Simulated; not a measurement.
# C2H4GeO: a few dozen steps of dynamics

Aim: follow C2H4GeO for 50 steps with a Nosé-Hoover thermostat (500 K) and see how far bonds stretch and how energy moves between motion and potential.

Method: PBE/6-31G*; program: unnamed code, Gaussian basis.

## Step 1: The geometry

An earlier PBE0-D4 in a triple-zeta def2 set relaxation fixed the geometry.

SMILES `OC#[C][GeH3]`, 8 atoms, charge 0, spin multiplicity 1.

Atoms are counted from 1 here; the program's logs count them from 0.

Bond lengths: O1–C2 1.299 Å, O1–H5 0.965 Å, C2–C3 1.207 Å, C3–Ge4 1.886 Å, Ge4–H6 1.535 Å, Ge4–H7 1.535 Å, Ge4–H8 1.535 Å. Angles: C2–O1–H5 110.4°, O1–C2–C3 176.6°, C2–C3–Ge4 179.8°, C3–Ge4–H6 108.9°, C3–Ge4–H7 109.5°, C3–Ge4–H8 109.6°, H6–Ge4–H7 109.6°, H6–Ge4–H8 109.6°, H7–Ge4–H8 109.6°.

## Step 2: The run

Input file in.yaml:

```yaml
crystal:
  periodic: [false, false, false]
  atoms:
    - {symbol: O, position_ang: [2.647305, 0.986365, 0.035575]}
    - {symbol: C, position_ang: [1.433284, 0.525603, 0.013771]}
    - {symbol: C, position_ang: [0.329128, 0.041784, -0.043053]}
    - {symbol: Ge, position_ang: [-1.398759, -0.710242, -0.126472]}
    - {symbol: H, position_ang: [2.679121, 1.827666, 0.506730]}
    - {symbol: H, position_ang: [-2.403695, 0.288255, 0.465607]}
    - {symbol: H, position_ang: [-1.761422, -1.001178, -1.589588]}
    - {symbol: H, position_ang: [-1.432762, -2.015353, 0.681628]}
basis:
  gaussian: {orbitals: "6-31G*"}
hamiltonian: {xc: {name: PBE}}
md: {timestep: 0.5 fs, n_steps: 50, ensemble: nvt_nose_hoover, temperature: 500, initial_velocities: maxwell_boltzmann, seed: 545}
```

Started as:

```
dft run in.yaml --threads 2 --pin off --events-out ev --progress --plain --max-ram 4352MiB
```

Output:

```text
Functional definition: PBE
  name "PBE"
  cite "Perdew, Burke & Ernzerhof, Phys. Rev. Lett. 77, 3865 (1996) doi:10.1103/PhysRevLett.77.3865"
  parent pbe
  parameter kappa = 0.804
  parameter beta = 0.06672455060314922
  exchange = pbe_x(kappa = kappa, mu = beta*pi^2/3)
  correlation = pbe_c(beta = beta)
1000 factors; their error is unknown
mean field evaluation 1: about -60673.8676 eV, gradient 5.6e1 eV
mean field evaluation 2: about -60664.1183 eV, gradient 8.0e1 eV
mean field evaluation 4: about -60680.3855 eV, gradient 6.0e0 eV
mean field evaluation 8: about -60680.4649 eV, gradient 1.7e-1 eV
mean field evaluation 16: about -60680.4309 eV, gradient 3.3e-5 eV
mean field -60680.43086709 eV, -2229.9647036922 hartree, gradient 3.3e-5 eV, S^2 0.000000; 0 other end points of the search recorded, 0 dependent functions left out
the calculation of the forces begins
reference -60680.43090507 eV, -2229.9647050882 hartree; 28, 28 occupied and 60, 60 virtual orbitals, 1000 factors
md step     0: t =     0.00 fs  T =   500.0 K  F+E_penalty+E_count = -60680.43086709 eV  E_kin = 0.387780 eV  conserved = -60680.04308709 eV  (26 SCF iters)
these checks for a lower state are left out or cut short: starts, cluster_reference, orbital_swaps, neighbouring_geometries, increment
1000 factors; their error is unknown
mean field -60680.41263136 eV, -2229.9640335417 hartree, gradient 1.7e-5 eV, S^2 0.000000; 0 other end points of the search recorded, 0 dependent functions left out
the calculation of the forces begins
reference -60680.41266945 eV, -2229.9640349412 hartree; 28, 28 occupied and 60, 60 virtual orbitals, 1000 factors
md step     1: t =     0.50 fs  T =   476.6 K  F+E_penalty+E_count = -60680.41263136 eV  E_kin = 0.369647 eV  conserved = -60680.04298484 eV  (28 SCF iters)
these checks for a lower state are left out or cut short: starts, cluster_reference, orbital_swaps, neighbouring_geometries, increment
1000 factors; their error is unknown
mean field -60680.38932847 eV, -2229.9631771762 hartree, gradient 1.7e-5 eV, S^2 0.000000; 0 other end points of the search recorded, 0 dependent functions left out
the calculation of the forces begins
reference -60680.38936666 eV, -2229.9631785796 hartree; 28, 28 occupied and 60, 60 virtual orbitals, 1000 factors
md step     2: t =     1.00 fs  T =   446.8 K  F+E_penalty+E_count = -60680.38932847 eV  E_kin = 0.346506 eV  conserved = -60680.04282398 eV  (28 SCF iters)
[... from here on, the SCF cycles and remarks between the steps are left out ...]
md step     3: t =     1.50 fs  T =   414.0 K  F+E_penalty+E_count = -60680.36365201 eV  E_kin = 0.321053 eV  conserved = -60680.04260304 eV  (28 SCF iters)
md step     4: t =     2.00 fs  T =   382.7 K  F+E_penalty+E_count = -60680.33917788 eV  E_kin = 0.296830 eV  conserved = -60680.04235632 eV  (27 SCF iters)
md step     5: t =     2.50 fs  T =   358.1 K  F+E_penalty+E_count = -60680.31983227 eV  E_kin = 0.277704 eV  conserved = -60680.04214502 eV  (27 SCF iters)
md step     6: t =     3.00 fs  T =   344.2 K  F+E_penalty+E_count = -60680.30895172 eV  E_kin = 0.266947 eV  conserved = -60680.04203344 eV  (28 SCF iters)
md step     7: t =     3.50 fs  T =   343.4 K  F+E_penalty+E_count = -60680.30830499 eV  E_kin = 0.266289 eV  conserved = -60680.04206026 eV  (28 SCF iters)
md step     8: t =     4.00 fs  T =   355.0 K  F+E_penalty+E_count = -60680.31749152 eV  E_kin = 0.275330 eV  conserved = -60680.04222492 eV  (28 SCF iters)
md step     9: t =     4.50 fs  T =   375.9 K  F+E_penalty+E_count = -60680.33394264 eV  E_kin = 0.291545 eV  conserved = -60680.04248653 eV  (29 SCF iters)
md step    10: t =     5.00 fs  T =   400.8 K  F+E_penalty+E_count = -60680.35352027 eV  E_kin = 0.310856 eV  conserved = -60680.04278323 eV  (29 SCF iters)
md step    11: t =     5.50 fs  T =   423.7 K  F+E_penalty+E_count = -60680.37148313 eV  E_kin = 0.328591 eV  conserved = -60680.04304637 eV  (28 SCF iters)
md step    12: t =     6.00 fs  T =   439.1 K  F+E_penalty+E_count = -60680.38355358 eV  E_kin = 0.340527 eV  conserved = -60680.04322042 eV  (29 SCF iters)
md step    13: t =     6.50 fs  T =   443.3 K  F+E_penalty+E_count = -60680.38682054 eV  E_kin = 0.343787 eV  conserved = -60680.04326978 eV  (29 SCF iters)
md step    14: t =     7.00 fs  T =   435.1 K  F+E_penalty+E_count = -60680.38031721 eV  E_kin = 0.337410 eV  conserved = -60680.04318691 eV  (29 SCF iters)
md step    15: t =     7.50 fs  T =   415.8 K  F+E_penalty+E_count = -60680.36515169 eV  E_kin = 0.322480 eV  conserved = -60680.04299684 eV  (29 SCF iters)
md step    16: t =     8.00 fs  T =   389.1 K  F+E_penalty+E_count = -60680.34412759 eV  E_kin = 0.301744 eV  conserved = -60680.04275391 eV  (29 SCF iters)
md step    17: t =     8.50 fs  T =   359.5 K  F+E_penalty+E_count = -60680.32090609 eV  E_kin = 0.278795 eV  conserved = -60680.04252699 eV  (29 SCF iters)
md step    18: t =     9.00 fs  T =   331.4 K  F+E_penalty+E_count = -60680.29894870 eV  E_kin = 0.257037 eV  conserved = -60680.04237296 eV  (27 SCF iters)
md step    19: t =     9.50 fs  T =   308.0 K  F+E_penalty+E_count = -60680.28064389 eV  E_kin = 0.238839 eV  conserved = -60680.04231239 eV  (30 SCF iters)
md step    20: t =    10.00 fs  T =   290.4 K  F+E_penalty+E_count = -60680.26697573 eV  E_kin = 0.225206 eV  conserved = -60680.04232553 eV  (30 SCF iters)
md step    21: t =    10.50 fs  T =   278.6 K  F+E_penalty+E_count = -60680.25779929 eV  E_kin = 0.216034 eV  conserved = -60680.04237155 eV  (30 SCF iters)
md step    22: t =    11.00 fs  T =   271.7 K  F+E_penalty+E_count = -60680.25244804 eV  E_kin = 0.210693 eV  conserved = -60680.04241403 eV  (30 SCF iters)
md step    23: t =    11.50 fs  T =   268.9 K  F+E_penalty+E_count = -60680.25028179 eV  E_kin = 0.208560 eV  conserved = -60680.04243850 eV  (30 SCF iters)
md step    24: t =    12.00 fs  T =   269.8 K  F+E_penalty+E_count = -60680.25091727 eV  E_kin = 0.209243 eV  conserved = -60680.04245210 eV  (30 SCF iters)
md step    25: t =    12.50 fs  T =   274.0 K  F+E_penalty+E_count = -60680.25412972 eV  E_kin = 0.212502 eV  conserved = -60680.04247352 eV  (30 SCF iters)
md step    26: t =    13.00 fs  T =   281.0 K  F+E_penalty+E_count = -60680.25957123 eV  E_kin = 0.217969 eV  conserved = -60680.04252137 eV  (30 SCF iters)
md step    27: t =    13.50 fs  T =   290.0 K  F+E_penalty+E_count = -60680.26648347 eV  E_kin = 0.224877 eV  conserved = -60680.04260595 eV  (30 SCF iters)
md step    28: t =    14.00 fs  T =   299.0 K  F+E_penalty+E_count = -60680.27353786 eV  E_kin = 0.231901 eV  conserved = -60680.04272511 eV  (30 SCF iters)
md step    29: t =    14.50 fs  T =   305.8 K  F+E_penalty+E_count = -60680.27887643 eV  E_kin = 0.237197 eV  conserved = -60680.04286234 eV  (29 SCF iters)
md step    30: t =    15.00 fs  T =   307.8 K  F+E_penalty+E_count = -60680.28038305 eV  E_kin = 0.238680 eV  conserved = -60680.04298770 eV  (30 SCF iters)
md step    31: t =    15.50 fs  T =   302.4 K  F+E_penalty+E_count = -60680.27616894 eV  E_kin = 0.234498 eV  conserved = -60680.04306029 eV  (30 SCF iters)
md step    32: t =    16.00 fs  T =   288.4 K  F+E_penalty+E_count = -60680.26520342 eV  E_kin = 0.223658 eV  conserved = -60680.04304100 eV  (30 SCF iters)
md step    33: t =    16.50 fs  T =   266.4 K  F+E_penalty+E_count = -60680.24791425 eV  E_kin = 0.206608 eV  conserved = -60680.04290722 eV  (30 SCF iters)
md step    34: t =    17.00 fs  T =   239.2 K  F+E_penalty+E_count = -60680.22651015 eV  E_kin = 0.185540 eV  conserved = -60680.04267118 eV  (30 SCF iters)
md step    35: t =    17.50 fs  T =   211.7 K  F+E_penalty+E_count = -60680.20476326 eV  E_kin = 0.164172 eV  conserved = -60680.04238621 eV  (30 SCF iters)
md step    36: t =    18.00 fs  T =   189.4 K  F+E_penalty+E_count = -60680.18716347 eV  E_kin = 0.146912 eV  conserved = -60680.04213383 eV  (29 SCF iters)
md step    37: t =    18.50 fs  T =   177.5 K  F+E_penalty+E_count = -60680.17766446 eV  E_kin = 0.137642 eV  conserved = -60680.04199037 eV  (26 SCF iters)
md step    38: t =    19.00 fs  T =   178.7 K  F+E_penalty+E_count = -60680.17851962 eV  E_kin = 0.138581 eV  conserved = -60680.04199404 eV  (30 SCF iters)
md step    39: t =    19.50 fs  T =   193.0 K  F+E_penalty+E_count = -60680.18970118 eV  E_kin = 0.149720 eV  conserved = -60680.04213212 eV  (30 SCF iters)
md step    40: t =    20.00 fs  T =   217.9 K  F+E_penalty+E_count = -60680.20908916 eV  E_kin = 0.168996 eV  conserved = -60680.04235474 eV  (30 SCF iters)
md step    41: t =    20.50 fs  T =   248.9 K  F+E_penalty+E_count = -60680.23323348 eV  E_kin = 0.193027 eV  conserved = -60680.04259925 eV  (30 SCF iters)
md step    42: t =    21.00 fs  T =   281.1 K  F+E_penalty+E_count = -60680.25831093 eV  E_kin = 0.218044 eV  conserved = -60680.04281340 eV  (30 SCF iters)
md step    43: t =    21.50 fs  T =   310.4 K  F+E_penalty+E_count = -60680.28093884 eV  E_kin = 0.240697 eV  conserved = -60680.04296520 eV  (30 SCF iters)
md step    44: t =    22.00 fs  T =   333.4 K  F+E_penalty+E_count = -60680.29867692 eV  E_kin = 0.258554 eV  conserved = -60680.04304415 eV  (28 SCF iters)
md step    45: t =    22.50 fs  T =   348.5 K  F+E_penalty+E_count = -60680.31019334 eV  E_kin = 0.270270 eV  conserved = -60680.04305861 eV  (30 SCF iters)
md step    46: t =    23.00 fs  T =   355.2 K  F+E_penalty+E_count = -60680.31515500 eV  E_kin = 0.275491 eV  conserved = -60680.04302468 eV  (30 SCF iters)
md step    47: t =    23.50 fs  T =   354.1 K  F+E_penalty+E_count = -60680.31397012 eV  E_kin = 0.274599 eV  conserved = -60680.04296268 eV  (30 SCF iters)
md step    48: t =    24.00 fs  T =   346.1 K  F+E_penalty+E_count = -60680.30749482 eV  E_kin = 0.268432 eV  conserved = -60680.04288696 eV  (30 SCF iters)
md step    49: t =    24.50 fs  T =   332.8 K  F+E_penalty+E_count = -60680.29682686 eV  E_kin = 0.258079 eV  conserved = -60680.04280185 eV  (30 SCF iters)
these checks for a lower state are left out or cut short: starts, cluster_reference, orbital_swaps, neighbouring_geometries, increment
1000 factors; their error is unknown
mean field -60680.28324752 eV, -2229.9592787731 hartree, gradient 1.9e-5 eV, S^2 0.000000; 0 other end points of the search recorded, 0 dependent functions left out
the calculation of the forces begins
reference -60680.28328631 eV, -2229.9592801985 hartree; 28, 28 occupied and 60, 60 virtual orbitals, 1000 factors
1000 factors; their error is unknown
mean field evaluation 416: about -60680.2832 eV, gradient 1.4e-1 eV
mean field -60680.28324752 eV, -2229.9592787731 hartree, gradient 1.9e-5 eV, S^2 0.000000; 1 other end points of the search recorded, 0 dependent functions left out
the calculation of the forces begins
reference -60680.28328631 eV, -2229.9592801985 hartree; 28, 28 occupied and 60, 60 virtual orbitals, 1000 factors
md step    50: t =    25.00 fs  T =   315.7 K  F+E_penalty+E_count = -60680.28324752 eV  E_kin = 0.244823 eV  conserved = -60680.04270256 eV  (27 SCF iters)
Total energy: -60680.28328631 eV, -2229.9592801985 hartree
Atom 0 at     2.711218     1.015337    -0.072524 Å, force    -0.324072     0.152669     0.407278 eV/Å
Atom 1 at     1.457741     0.627235     0.130541 Å, force    -1.760275    -1.512827    -0.486530 eV/Å
Atom 2 at     0.342258     0.045684     0.058821 Å, force     1.518548     0.895344    -0.021585 eV/Å
Atom 3 at    -1.424527    -0.727725    -0.140287 Å, force     0.552660     0.221000    -0.132022 eV/Å
Atom 4 at     3.102644     1.357769     0.766253 Å, force    -0.148484    -0.043272    -0.162315 eV/Å
Atom 5 at    -2.429313     0.402176     0.295940 Å, force     0.040668    -0.370695    -0.100965 eV/Å
Atom 6 at    -1.655630    -1.110822    -1.694723 Å, force     0.141085     0.173222     0.913695 eV/Å
Atom 7 at    -1.542092    -2.007344     0.802790 Å, force    -0.020130     0.484559    -0.417555 eV/Å
Dipole moment:     0.206665     0.141349     0.282882 e Å
```

Wall time 62 s (2 threads of Arm Neoverse V2, shared host).

## Step 3: Frames and traces

Every 4 steps, with energies from the start:

| time (fs) | T (K) | potential (meV) | conserved (meV) | Ge4–H7 (Å) |
| --- | --- | --- | --- | --- |
| 0.0 | 500 | 0.0 | 0.00 | 1.535 |
| 2.0 | 383 | 91.7 | 0.73 | 1.481 |
| 4.0 | 355 | 113.4 | 0.86 | 1.475 |
| 6.0 | 439 | 47.3 | -0.13 | 1.522 |
| 8.0 | 389 | 86.7 | 0.33 | 1.587 |
| 10.0 | 290 | 163.9 | 0.76 | 1.634 |
| 12.0 | 270 | 180.0 | 0.63 | 1.640 |
| 14.0 | 299 | 157.3 | 0.36 | 1.601 |
| 16.0 | 288 | 165.7 | 0.05 | 1.536 |
| 18.0 | 189 | 243.7 | 0.95 | 1.480 |
| 20.0 | 218 | 221.8 | 0.73 | 1.472 |
| 22.0 | 333 | 132.2 | 0.04 | 1.518 |
| 24.0 | 346 | 123.4 | 0.20 | 1.587 |

Positions (Å) and forces (eV/Å) at 25.0 fs:

```xyz
8

O     2.711    1.015   -0.073   -0.324    0.153    0.407
C     1.458    0.627    0.131   -1.760   -1.513   -0.487
C     0.342    0.046    0.059    1.519    0.895   -0.022
Ge   -1.425   -0.728   -0.140    0.553    0.221   -0.132
H     3.103    1.358    0.766   -0.148   -0.043   -0.162
H    -2.429    0.402    0.296    0.041   -0.371   -0.101
H    -1.656   -1.111   -1.695    0.141    0.173    0.914
H    -1.542   -2.007    0.803   -0.020    0.485   -0.418
```

## Step 4: Outcome

| quantity | value |
| --- | --- |
| length | 50 steps of 0.5 fs |
| temperature, first and last frame | 500, 316 K |
| temperature, second half | mean 279 K, from 177 to 355 K |
| swing of the potential | 253 meV |
| largest change of the conserved energy | 1.10 meV |
| range of Ge4–H7 | 1.468 to 1.643 Å |

**Reading.** From 500 K at the start the temperature swings between 177 and 500 K: with 8 atoms it has no steady value yet; starting near a minimum, about half of the kinetic energy flows into the potential. The conserved energy moves by 1.10 meV, 0.4 % of the potential's swing, so the step is short enough for this stretch. Ge4–H7 swings most, by 0.17 Å; no bond breaks. A run of 25 fs gives no averages.
